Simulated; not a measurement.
# TaRu: symmetry broken, then relaxed

The task, for TaRu: break the symmetry and see whether a relaxation comes back.

Method: DFT PBEsol, scalar-relativistic, plane waves, PAW.

2 further runs of the same task are left out: 2 set aside as unsound or not needed.

### 1 Starting point

Symmetry: P4/mmm, No. 123, tetragonal system. Conventional cell: a = 3.024 Å, b = 3.024 Å, c = 3.390 Å, α = 90.00°, β = 90.00°, γ = 90.00°. Around Ta (site symmetry 4/mmm) lie 8 Ru at 2.73 Å and 4 Ta at 3.02 Å. Ru (site symmetry 4/mmm) has 8 Ta at 2.73 Å and 4 Ru at 3.02 Å as nearest neighbours.

As a file:

```
CELL_PARAMETERS angstrom
2.13774 -2.13824 0.00000
2.13774 2.13824 0.00000
0.00000 0.00000 3.38997
ATOMIC_POSITIONS crystal
Ta 0.50000 0.50000 0.50000
Ru 0.00000 0.00000 0.00000
```

It goes back to an entry of the Materials Project, which need not be the stable form.

This cell was relaxed beforehand with the same method: volume 15.50 Å³/atom, gap on the mesh none (metal).

### 2 The reference cell

The reference gives a free energy of -15623.5944 eV, pressure -0.01 GPa, largest force 0.000 eV/Å and gap on the mesh none (metal). It was computed beforehand with the settings of the runs below.

### 3 Breaking the symmetry

All Ru atoms moved 0.5 Å in one direction. Displacements in the unstrained cell, with the mean shift removed:

```tsv
atom	ux (Å)	uy (Å)	uz (Å)
Ta1	-0.078	-0.220	-0.089
Ru2	0.078	0.220	0.089
```

### 4 Single point of the disturbed structure

The input, input.yaml:

```yaml
crystal:
  lattice:
    - [2.1377417694, -2.1382412571, 0.0]
    - [2.1377417694, 2.1382412571, 0.0]
    - [0.0, 0.0, 3.3899743034]
  atoms:
    - { symbol: Ta, position: [0.5331312452, 0.43019476, 0.4737673918] }
    - { symbol: Ru, position: [-0.0331312452, 0.06980524, 0.0262326082] }
basis:
  ecutwfc: 420
kpoints:
  mp_grid: { grid: [12, 12, 10] }
hamiltonian:
  xc: pbesol
scf:
  occupations: { method: gaussian, width: 0.15 }
output:
  forces: true
  stress: true
  eigenvalues: true
  write_density: true
  write_potential: true
  elf: true
  volumetric_format: npy
```

On the command line:

```console
dft run input.yaml --threads 1 --pin off --max-ram 2560MiB --backend cpu --events-out ev --progress --plain --runs-dir out
```

The log of the run, shortened:

```text
Warning: RAYON_NUM_THREADS=1 ignored (pool sized by the plan → 1); use --threads N
[...]
Pseudopotentials: kind: paw
Pseudopotential: Ta, paw, valence charge 13, recommended cutoff 420 eV (normal), Ta.paw
Pseudopotential: Ru, paw, valence charge 16, recommended cutoff 420 eV (normal), Ru.paw
Functional definition: PBEsol
[...]
Crystal: 2 atoms, lattice volume = 30.991 Å³
Basis set: ecut = 420 eV, 595 PW (Γ), exchange–correlation on 48×48×48 points (8 copies of the dense FFT grid, shifted against one another)
Bands: 19, of which v1, the nominal top of the filled ones, is band 15 counted from 1 (14 counted from 0)
Symmetry: 1 space group operations
Space group: P1 (ITA 1), of the structure as read, at distance tolerance 3.1e-5 Å
k-points: 724 of 1440 (time reversal used)
[...]
SCF iter   1: F=—  HF=-15622.825604 eV  |F-HF|=—  |Δ(HF+E_count)|=         —  Δρ=1.54e-2  dr2=9.93e-2  ethr=1.77e-3  ⟨swp⟩=5.1  Hψ=58558  notcnv=0
[...]
SCF iter   7: F=-15622.811301 eV  HF=-15622.811301 eV  |F-HF|=2.36e-9  |Δ(HF+E_count)|=   5.50e-8  Δρ=5.63e-6  dr2=5.19e-9  ethr=3.45e-10  ⟨swp⟩=9.3  Hψ=83306  notcnv=0
[...]
SCF converged after 7 iterations
Free energy (F): -15622.811301 eV
[...]
E sigma→0 (E₀):  -15622.801864 eV
Entropy (-TS):   -0.018874 eV (-9.437 meV/atom)
Fermi energy:    21.628770 eV
[...]
--- Forces (eV/Å), atoms counted from 1 ---
  atom   1  Ta     0.58672149     3.20099737     1.98719583
  atom   2  Ru    -0.58673054    -3.20107374    -1.98715850
[...]
--- Stress (GPa, compression-positive) ---
        9.678273      -5.088596       1.418572
       -5.088597      21.357725      10.201170
        1.418573      10.201173      29.738933
  P = ⅓ Tr σ = 20.2583 GPa (202.583 kbar)
--- Band table (eV; the first three rows and the last of 724) ---
  k-point 0: bands = ["-51.1718", "-46.3152", "-21.3742", "-21.1911", "-21.0981", "-12.8093", "-12.6800", "-12.6662", "13.1012", "15.4078", "16.3008", "18.5850", "19.6731", "20.4520", "21.2019", "23.4134", "24.9351", "25.4410", "27.2953"]
[...]
```

Wall time 50 s (1 thread of Arm Neoverse V1, shared host); peak memory 0.66 GiB.

Density in a lattice plane of the grid's cell (edges 3.02 and 3.39 Å, at 0.070 of the third edge), which holds Ru.

Ten even steps from ' ' (0.23 e/Å³) to '@' (10.02 e/Å³):
```
@@%%**==::..                    ::--++##%%@@
##**==--..                      ..::==++**##
==--::....                        ..::--====
::....                              ......::
                                            
                                            
                                            
                                            
                                            
                                            
                                            
                                            
                                            
                                            
::....                              ....::::
==----::..                        ..::--====
##**++--::..                    ..::==++**##
@@%%**==::..                    ::--++##%%@@
@@@@##++--..                  ..::==**%%@@@@
@@@@##++--..                  ..::==**%%@@@@
```
Columns run along the first of these edges and rows up along the second, over one cell in 22 and 20 even steps from the bottom left corner. Atoms in the plane (fractional): Ru at (0.97, 0.03).

ELF in the same plane.

Ten even steps from '0' (0.17) to '9' (0.66):
```
6899742013442112689976
8998631123443212579998
8886421123443222357888
6554221233444332345566
3222112233333333333333
1111222222222333333221
2222222111001122333322
3333221100000001223333
3333321000000000122333
3333321000000000122333
3333321000000001123333
2223322100000112233332
1112232211111123333221
2222223322222233333333
6554322333333333345566
8886432234444333457888
8998642134554322579988
6899742124553212589875
2589842013442113689742
1589842013442113689741
```
Columns run along the first of these edges and rows up along the second, over one cell in 22 and 20 even steps from the bottom left corner. Atoms in the plane (fractional): Ru at (0.97, 0.03).

Both are smooth fields of the valence electrons: close to the nuclei they are not physical.

Outside the cores ELF peaks at 0.48 between the atoms, 1.4 Å from Ru.

(Continued in part 2 of 2.)
